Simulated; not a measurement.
# HfIF₃: one molecule under many settings

Aim: run HfIF₃ under a spread of inputs, and see what each costs and gives.

Program: an electronic-structure code, Gaussian basis. Level of theory: the settings change from run to run. These are calculated values, not measurements.

### 1 The molecule

An earlier PBE0-D4 in a triple-zeta def2 set relaxation fixed the geometry. Hf, I take a core potential in def2 sets; no spin-orbit term is included.

SMILES `[F][Hf]([F])([F])[I]`, 5 atoms, charge 0, spin multiplicity 1.

Atoms are counted from 1 here; the program's logs count them from 0.

Bond lengths: F1–Hf2 1.888 Å, Hf2–F3 1.888 Å, Hf2–F4 1.888 Å, Hf2–I5 2.711 Å. Angles: F1–Hf2–F3 108.6°, F1–Hf2–F4 108.6°, F1–Hf2–I5 110.3°, F3–Hf2–F4 108.6°, F3–Hf2–I5 110.3°, F4–Hf2–I5 110.3°.

### 2 B2PLYP/def2-TZVP

Set apart from the defaults: charge +1, multiplicity 2.

Input file in.yaml:

```yaml
crystal:
  periodic: [false, false, false]
  atoms:
    - {symbol: F, position_ang: [-0.752838, -0.292656, 1.759077]}
    - {symbol: Hf, position_ang: [0.004697, -0.156690, 0.034745]}
    - {symbol: F, position_ang: [1.742752, -0.893408, 0.080809]}
    - {symbol: F, position_ang: [-1.045866, -1.166992, -1.165790]}
    - {symbol: I, position_ang: [0.101156, 2.436048, -0.750241]}
basis:
  gaussian: {orbitals: def2-TZVP}
total_charge: 1
magnetization: {spin_polarized: true, initial_magnetization: 1}
hamiltonian: {xc: {name: B2PLYP}}
output: {forces: true}
```

Started as:

```
$ dft run in.yaml --threads 4 --pin off --events-out ev --progress --plain --max-ram 10444MiB
```

Standard output, shortened:

```text
Functional definition: B2PLYP
  name "B2PLYP"
  cite "Grimme, J. Chem. Phys. 124, 034108 (2006) doi:10.1063/1.2148954"
  cite "Becke, Phys. Rev. A 38, 3098 (1988) doi:10.1103/PhysRevA.38.3098"
  cite "Lee, Yang & Parr, Phys. Rev. B 37, 785 (1988) doi:10.1103/PhysRevB.37.785"
[...]
1460 factors; integrals over basis functions are off by at most 8.4e-4 eV
[...]
mean field -17535.83514844 eV, -644.4300554893 hartree, gradient 2.0e-10 eV, S^2 0.754517; 4 other end points of the search recorded, 0 dependent functions left out
7 core orbitals not correlated: weight in the atoms' cores, before any rotation towards them, 1.000 or more for the frozen orbitals, at most 0.000 for the correlated occupied ones
reference -17535.83531099 eV, -644.4300614629 hartree; 25, 24 occupied and 151, 152 virtual orbitals, 1460 factors
second order -48.43410210 eV of doubles, -0.00000000 eV of singles
[...]
Total energy: -17548.91251856 eV, -644.9106399769 hartree
Atom 0 at    -0.752838    -0.292656     1.759077 Å, force     0.190600     0.225421    -0.467996 eV/Å
Atom 1 at     0.004697    -0.156690     0.034745 Å, force    -0.121485    -3.410494     1.017763 eV/Å
Atom 2 at     1.742752    -0.893408     0.080809 Å, force    -0.383218     0.436225    -0.051432 eV/Å
Atom 3 at    -1.045866    -1.166992    -1.165790 Å, force     0.219506     0.499263     0.212584 eV/Å
Atom 4 at     0.101156     2.436048    -0.750241 Å, force     0.094597     2.249585    -0.710920 eV/Å
Dipole moment:     0.044591     1.144402    -0.351867 e Å
```

It took 78 s on 4 threads of INTEL XEON PLATINUM 8581C at 2.10GHz, shared host; peak memory 1.1 GiB.

Largest force 3.561 eV/Å, ⟨S²⟩ 0.755.

### 3 CAM-B3LYP/def2-mTZVPP

This run has coordinates scaled by 0.92, a point charge of 0.50 e beside it.

Input file in.yaml:

```yaml
crystal:
  periodic: [false, false, false]
  atoms:
    - {symbol: F, position_ang: [-0.692611, -0.269244, 1.618351]}
    - {symbol: Hf, position_ang: [0.004321, -0.144155, 0.031966]}
    - {symbol: F, position_ang: [1.603331, -0.821936, 0.074344]}
    - {symbol: F, position_ang: [-0.962197, -1.073632, -1.072527]}
    - {symbol: I, position_ang: [0.093063, 2.241164, -0.690222]}
basis:
  gaussian: {orbitals: def2-mTZVPP, point_charges: [{charge: 0.50, position_ang: [5.255, 0.808, 0.697]}]}
hamiltonian: {xc: {name: CAM-B3LYP}}
output: {forces: true}
```

The command is unchanged.

Standard output, shortened:

```text
Functional definition: CAM-B3LYP
  name "CAM-B3LYP"
  cite "Yanai, Tew & Handy, Chem. Phys. Lett. 393, 51 (2004) doi:10.1016/j.cplett.2004.06.011"
  cite "Iikura, Tsuneda, Yanai & Hirao, J. Chem. Phys. 115, 3540 (2001) doi:10.1063/1.1383587"
  cite "Becke, Phys. Rev. A 38, 3098 (1988) doi:10.1103/PhysRevA.38.3098"
  cite "Lee, Yang & Parr, Phys. Rev. B 37, 785 (1988) doi:10.1103/PhysRevB.37.785"
  cite "Vosko, Wilk & Nusair, Can. J. Phys. 58, 1200 (1980) doi:10.1139/p80-159"
[...]
  # Exact exchange under (alpha + beta erf(omega r))/r, Becke's under what is left of 1/r.
[...]
1171 factors; their error is unknown
358 factors; integrals over basis functions are off by at most 7.9e-6 eV
[...]
mean field -17563.40964357 eV, -645.4433994944 hartree, gradient 1.7e-5 eV, S^2 0.000000; 0 other end points of the search recorded, 0 dependent functions left out
[...]
reference -17563.40975306 eV, -645.4434035182 hartree; 32, 32 occupied and 112, 112 virtual orbitals, 1171 factors
Total energy: -17563.40975306 eV, -645.4434035182 hartree
Atom 0 at    -0.692611    -0.269244     1.618351 Å, force    -2.890625    -0.619770     6.726129 eV/Å
Atom 1 at     0.004321    -0.144155     0.031966 Å, force    -0.488478     3.455156    -1.116931 eV/Å
Atom 2 at     1.603331    -0.821936     0.074344 Å, force     7.195504    -3.047849     0.251528 eV/Å
Atom 3 at    -0.962197    -1.073632    -1.072527 Å, force    -4.016289    -3.981170    -4.590761 eV/Å
Atom 4 at     0.093063     2.241164    -0.690222 Å, force     0.218584     4.204708    -1.259516 eV/Å
Dipole moment:    -0.130056    -0.057357    -0.004379 e Å
```

It took 2.1 s on 4 threads of INTEL XEON PLATINUM 8581C at 2.10GHz, shared host; peak memory 0.45 GiB.

Largest force 7.818 eV/Å, dipole 0.68 D.

### 4 PBEsol/def2-mTZVP

Set apart from the defaults: unrestricted orbitals, a grid of angular degree 23, finite nuclei, D3(BJ) with three-body dispersion.

Input file in.yaml:

```yaml
crystal:
  periodic: [false, false, false]
  atoms:
    - {symbol: F, position_ang: [-0.752838, -0.292656, 1.759077]}
    - {symbol: Hf, position_ang: [0.004697, -0.156690, 0.034745]}
    - {symbol: F, position_ang: [1.742752, -0.893408, 0.080809]}
    - {symbol: F, position_ang: [-1.045866, -1.166992, -1.165790]}
    - {symbol: I, position_ang: [0.101156, 2.436048, -0.750241]}
basis:
  gaussian: {orbitals: def2-mTZVP, final_grid: {core_spheres: 8, valence_spheres: 7, degree: 23}, nuclear_model: gaussian}
magnetization: {spin_polarized: true, initial_magnetization: 0}
hamiltonian: {xc: {name: PBEsol}, dispersion: d3bjatm}
output: {forces: true}
```

The command is unchanged.

Standard output, shortened:

```text
Functional definition: PBEsol
  name "PBEsol"
  cite "Perdew et al., Phys. Rev. Lett. 100, 136406 (2008) doi:10.1103/PhysRevLett.100.136406"
  cite "Perdew, Burke & Ernzerhof, Phys. Rev. Lett. 77, 3865 (1996) doi:10.1103/PhysRevLett.77.3865"
  parent pbesol
[...]
1070 factors; their error is unknown
[...]
mean field -17526.68763323 eV, -644.0938905056 hartree, gradient 2.1e-5 eV, S^2 0.000000; 0 other end points of the search recorded, 0 dependent functions left out
[...]
reference -17526.68767362 eV, -644.0938919899 hartree; 32, 32 occupied and 97, 97 virtual orbitals, 1070 factors
Total energy: -17526.73953811 eV, -644.0957979749 hartree
Atom 0 at    -0.752838    -0.292656     1.759077 Å, force    -0.088134    -0.032091     0.204278 eV/Å
Atom 1 at     0.004697    -0.156690     0.034745 Å, force     0.003615     0.234744    -0.059517 eV/Å
Atom 2 at     1.742752    -0.893408     0.080809 Å, force     0.206517    -0.097835     0.007855 eV/Å
Atom 3 at    -1.045866    -1.166992    -1.165790 Å, force    -0.124971    -0.130468    -0.140411 eV/Å
Atom 4 at     0.101156     2.436048    -0.750241 Å, force     0.002973     0.025651    -0.012205 eV/Å
Dipole moment:     0.003600     0.097065    -0.029312 e Å
```

It took 0.95 s on 4 threads of INTEL XEON PLATINUM 8581C at 2.10GHz, shared host.

Largest force 0.242 eV/Å, dipole 0.49 D, ⟨S²⟩ 0.000.

### 5 SVWN5/x2c-TZVPPall

This run has atoms shaken by 0.03 Å.

Input file in.yaml:

```yaml
crystal:
  periodic: [false, false, false]
  atoms:
    - {symbol: F, position_ang: [-0.746608, -0.320576, 1.782501]}
    - {symbol: Hf, position_ang: [-0.002457, -0.117983, -0.008660]}
    - {symbol: F, position_ang: [1.742351, -0.866654, 0.123710]}
    - {symbol: F, position_ang: [-0.990678, -1.198045, -1.152030]}
    - {symbol: I, position_ang: [0.056788, 2.407341, -0.736791]}
basis:
  gaussian: {orbitals: x2c-TZVPPall}
hamiltonian: {xc: {name: SVWN5}}
output: {forces: true}
```

Same command.

Standard output, shortened:

```text
Functional definition: SVWN5
  name "SVWN5"
  cite "Dirac, Proc. Camb. Phil. Soc. 26, 376 (1930) doi:10.1017/S0305004100016108"
  cite "Slater, Phys. Rev. 81, 385 (1951) doi:10.1103/PhysRev.81.385"
  cite "Vosko, Wilk & Nusair, Can. J. Phys. 58, 1200 (1980) doi:10.1139/p80-159"
[...]
1754 factors; their error is unknown
[...]
mean field -611663.00035519 eV, -22478.2006629807 hartree, gradient 2.5e-5 eV, S^2 0.000000; 0 other end points of the search recorded, 0 dependent functions left out
[...]
reference -611663.00042687 eV, -22478.2006656149 hartree; 76, 76 occupied and 174, 174 virtual orbitals, 1754 factors
Total energy: -611663.00042687 eV, -22478.2006656149 hartree
Relativity: scalar
Atom 0 at    -0.746608    -0.320576     1.782501 Å, force     0.705378     0.315485    -1.942927 eV/Å
Atom 1 at    -0.002457    -0.117983    -0.008660 Å, force     0.364481    -1.210631     2.436969 eV/Å
Atom 2 at     1.742351    -0.866654     0.123710 Å, force    -1.007989     0.540425    -0.215417 eV/Å
Atom 3 at    -0.990678    -1.198045    -1.152030 Å, force    -0.059678     0.055862    -0.139752 eV/Å
Atom 4 at     0.056788     2.407341    -0.736791 Å, force    -0.002191     0.298858    -0.138873 eV/Å
Dipole moment:    -0.019343     0.224486    -0.186258 e Å
```

Run time: 2.7 s. Hardware: 4 threads of INTEL XEON PLATINUM 8581C at 2.10GHz, shared host; peak memory 0.52 GiB.

Largest force 2.745 eV/Å, dipole 1.40 D.

### 6 r2SCANh/def2-SVPD

This run has atoms shaken by 0.08 Å.

Input file in.yaml:

```yaml
crystal:
  periodic: [false, false, false]
  atoms:
    - {symbol: F, position_ang: [-0.935958, -0.216131, 1.823130]}
    - {symbol: Hf, position_ang: [0.075705, -0.194915, -0.056709]}
    - {symbol: F, position_ang: [1.780505, -0.942978, -0.034022]}
    - {symbol: F, position_ang: [-1.117271, -1.249186, -1.272544]}
    - {symbol: I, position_ang: [0.151204, 2.453436, -0.765888]}
basis:
  gaussian: {orbitals: def2-SVPD}
hamiltonian: {xc: {name: r2SCANh}}
output: {forces: true}
```

The command is unchanged.

Standard output, shortened:

```text
Functional definition: r2SCANh
  name "r2SCANh"
  cite "Bursch, Neugebauer, Ehlert & Grimme, J. Chem. Phys. 156, 134105 (2022) doi:10.1063/5.0086040"
  cite "Furness, Kaplan, Ning, Perdew & Sun, J. Phys. Chem. Lett. 11, 8208 (2020) doi:10.1021/acs.jpclett.0c02405"
  cite "Furness, Kaplan, Ning, Perdew & Sun, J. Phys. Chem. Lett. 11, 9248 (2020) doi:10.1021/acs.jpclett.0c03077"
  parent r2scan
[...]
1425 factors; integrals over basis functions are off by at most 3.3e-4 eV
[...]
mean field -17559.70420389 eV, -645.3072270979 hartree, gradient 1.9e-5 eV, S^2 0.000000; 0 other end points of the search recorded, 0 dependent functions left out
[...]
reference -17559.70422648 eV, -645.3072279282 hartree; 32, 32 occupied and 107, 107 virtual orbitals, 1425 factors
Total energy: -17559.70422648 eV, -645.3072279282 hartree
Atom 0 at    -0.935958    -0.216131     1.823130 Å, force     1.959870    -0.038085    -3.205200 eV/Å
Atom 1 at     0.075705    -0.194915    -0.056709 Å, force    -4.563970    -0.302178     1.843061 eV/Å
Atom 2 at     1.780505    -0.942978    -0.034022 Å, force     0.981367    -0.401821     0.041054 eV/Å
Atom 3 at    -1.117271    -1.249186    -1.272544 Å, force     1.541043     1.256288     1.290835 eV/Å
Atom 4 at     0.151204     2.453436    -0.765888 Å, force     0.081689    -0.514204     0.030250 eV/Å
Dipole moment:     0.322074     0.137462    -0.195543 e Å
```

Run time: 3.3 s. Hardware: 4 threads of INTEL XEON PLATINUM 8581C at 2.10GHz, shared host; peak memory 0.44 GiB.

Largest force 4.931 eV/Å, dipole 1.93 D.

### 7 PBEsol/def2-TZVP

Input file in.yaml:

```yaml
crystal:
  periodic: [false, false, false]
  atoms:
    - {symbol: F, position_ang: [-0.752838, -0.292656, 1.759077]}
    - {symbol: Hf, position_ang: [0.004697, -0.156690, 0.034745]}
    - {symbol: F, position_ang: [1.742752, -0.893408, 0.080809]}
    - {symbol: F, position_ang: [-1.045866, -1.166992, -1.165790]}
    - {symbol: I, position_ang: [0.101156, 2.436048, -0.750241]}
basis:
  gaussian: {orbitals: def2-TZVP}
hamiltonian: {xc: {name: PBEsol}}
output: {forces: true}
```

Same command.

Standard output, shortened:

```text
Functional definition: PBEsol
  name "PBEsol"
  cite "Perdew et al., Phys. Rev. Lett. 100, 136406 (2008) doi:10.1103/PhysRevLett.100.136406"
  cite "Perdew, Burke & Ernzerhof, Phys. Rev. Lett. 77, 3865 (1996) doi:10.1103/PhysRevLett.77.3865"
  parent pbesol
[...]
1180 factors; their error is unknown
[...]
mean field -17530.08242117 eV, -644.2186466612 hartree, gradient 2.0e-5 eV, S^2 0.000000; 0 other end points of the search recorded, 0 dependent functions left out
[...]
reference -17530.08246573 eV, -644.2186482988 hartree; 32, 32 occupied and 151, 151 virtual orbitals, 1180 factors
Total energy: -17530.08246573 eV, -644.2186482988 hartree
Atom 0 at    -0.752838    -0.292656     1.759077 Å, force    -0.048594    -0.012187     0.111467 eV/Å
Atom 1 at     0.004697    -0.156690     0.034745 Å, force     0.007541     0.204518    -0.061678 eV/Å
Atom 2 at     1.742752    -0.893408     0.080809 Å, force     0.111263    -0.050593     0.004002 eV/Å
Atom 3 at    -1.045866    -1.166992    -1.165790 Å, force    -0.067527    -0.068245    -0.076005 eV/Å
Atom 4 at     0.101156     2.436048    -0.750241 Å, force    -0.002683    -0.073492     0.022213 eV/Å
Dipole moment:     0.002001     0.054021    -0.016287 e Å
```

It took 1.2 s on 4 threads of INTEL XEON PLATINUM 8581C at 2.10GHz, shared host.

Largest force 0.214 eV/Å, dipole 0.27 D.

### 8 revPBE0/def2-TZVP

Options: D3(BJ) with three-body dispersion, the search for lower states set to full.

in.yaml, as its differences from that of step 7:

```diff
@@ -10,3 +10,3 @@
   gaussian: {orbitals: def2-TZVP}
-hamiltonian: {xc: {name: PBEsol}}
-output: {forces: true}
+hamiltonian: {xc: {name: revPBE0}, dispersion: d3bjatm}
+scf: {lower_state_search: full}
```

The command is unchanged.

Standard output, shortened:

```text
Functional definition: revPBE0
  name "revPBE0"
  cite "Zhang & Yang, Phys. Rev. Lett. 80, 890 (1998) doi:10.1103/PhysRevLett.80.890"
  cite "Adamo & Barone, J. Chem. Phys. 110, 6158 (1999) doi:10.1063/1.478522"
  cite "Perdew, Burke & Ernzerhof, Phys. Rev. Lett. 77, 3865 (1996) doi:10.1103/PhysRevLett.77.3865"
[...]
1279 factors; their error is unknown
[...]
mean field -17568.69168528 eV, -645.6375109470 hartree, gradient 6.6e-5 eV, S^2 0.000000; 3 other end points of the search recorded, 0 dependent functions left out
reference -17568.69172700 eV, -645.6375124803 hartree; 32, 32 occupied and 151, 151 virtual orbitals, 1279 factors
Total energy: -17568.88224144 eV, -645.6445137569 hartree
```

Wall time 3.7 s (4 threads of INTEL XEON PLATINUM 8581C at 2.10GHz, shared host); peak memory 0.49 GiB.

### 9 r2SCAN0/def2-TZVP

Options: atoms shaken by 0.03 Å, density fitting with def2-universal-jkfit, D4 dispersion, the search for lower states set to off.

Input file in.yaml:

```yaml
crystal:
  periodic: [false, false, false]
  atoms:
    - {symbol: F, position_ang: [-0.752830, -0.284733, 1.738120]}
    - {symbol: Hf, position_ang: [-0.015398, -0.199756, 0.018591]}
    - {symbol: F, position_ang: [1.742524, -0.862076, 0.088325]}
    - {symbol: F, position_ang: [-1.042243, -1.124295, -1.142113]}
    - {symbol: I, position_ang: [0.124844, 2.448167, -0.784876]}
basis:
  gaussian: {orbitals: def2-TZVP, fitting: {mean_field: def2-universal-jkfit}}
hamiltonian: {xc: {name: r2SCAN0}, dispersion: d4}
scf: {lower_state_search: off}
output: {forces: true}
```

Launched as before.

Standard output, shortened:

```text
Functional definition: r2SCAN0
  name "r2SCAN0"
  cite "Bursch, Neugebauer, Ehlert & Grimme, J. Chem. Phys. 156, 134105 (2022) doi:10.1063/5.0086040"
  cite "Furness, Kaplan, Ning, Perdew & Sun, J. Phys. Chem. Lett. 11, 8208 (2020) doi:10.1021/acs.jpclett.0c02405"
  cite "Furness, Kaplan, Ning, Perdew & Sun, J. Phys. Chem. Lett. 11, 9248 (2020) doi:10.1021/acs.jpclett.0c03077"
  parent r2scan
[...]
676 factors; integrals over basis functions are off by at most 1.6e0 eV
[...]
mean field -17568.57465381 eV, -645.6332101200 hartree, gradient 6.0e-7 eV, S^2 0.000000; 0 other end points of the search recorded, 0 dependent functions left out
[...]
reference -17568.57466491 eV, -645.6332105278 hartree; 32, 32 occupied and 151, 151 virtual orbitals, 676 factors
Total energy: -17568.60734520 eV, -645.6344115063 hartree
Atom 0 at    -0.752830    -0.284733     1.738120 Å, force    -0.216945    -0.125414     0.339693 eV/Å
Atom 1 at    -0.015398    -0.199756     0.018591 Å, force     1.692409     2.472546     1.330802 eV/Å
Atom 2 at     1.742524    -0.862076     0.088325 Å, force     0.143821    -0.252527    -0.049408 eV/Å
Atom 3 at    -1.042243    -1.124295    -1.142113 Å, force    -1.549543    -1.556276    -1.761894 eV/Å
Atom 4 at     0.124844     2.448167    -0.784876 Å, force    -0.069743    -0.538330     0.140807 eV/Å
Dipole moment:    -0.074464    -0.155172    -0.048152 e Å
Checks for a lower state left out: stability, starts, cluster_reference, orbital_swaps, neighbouring_geometries, increment
```

It took 1.9 s on 4 threads of INTEL XEON PLATINUM 8581C at 2.10GHz, shared host.

Largest force 3.279 eV/Å, dipole 0.86 D.

### 10 All runs side by side

| level | charge | multiplicity | geometry | functions | energy (eV) | time |
| --- | --- | --- | --- | --- | --- | --- |
| B2PLYP/def2-TZVP | 1 | 2 | relaxed | 183 | -17548.913 | 78 s |
| CAM-B3LYP/def2-mTZVPP | 0 | 1 | scaled, point charge | 144 | -17563.410 | 2.1 s |
| PBEsol/def2-mTZVP | 0 | 1 | relaxed | 129 | -17526.740 | 0.95 s |
| SVWN5/x2c-TZVPPall | 0 | 1 | shaken | 250 | -611663.000 | 2.7 s |
| r2SCANh/def2-SVPD | 0 | 1 | shaken | 139 | -17559.704 | 3.3 s |
| PBEsol/def2-TZVP | 0 | 1 | relaxed | 183 | -17530.082 | 1.2 s |
| revPBE0/def2-TZVP | 0 | 1 | relaxed | 183 | -17568.882 | 3.7 s |
| r2SCAN0/def2-TZVP | 0 | 1 | shaken | 183 | -17568.607 | 1.9 s |

### 11 What came out

| quantity | value |
| --- | --- |
| runs | 8 |
| quickest | PBEsol/def2-mTZVP, 0.95 s |
| slowest | B2PLYP/def2-TZVP, 78 s |
| spread of total energies, same state and geometry | 42.1 eV |
| dipole, same state and geometry | 0.27 to 0.49 D |

In words: B2PLYP/def2-TZVP took 82 times as long as PBEsol/def2-mTZVP. The jobs differ in tasks and options as well as level. The totals spread over 42 eV; they can't be compared across methods or bases. At the PBE0-D4/def2-TZVP geometry and in the same state, runs without warnings or point charges leave forces up to 0.24 eV/Å (PBEsol/def2-mTZVP), against 4.9 eV/Å where the atoms were moved.

Hardware used for the timed runs behind this: 4 threads of Arm Neoverse V2. The machines were shared, and the program was a development build.
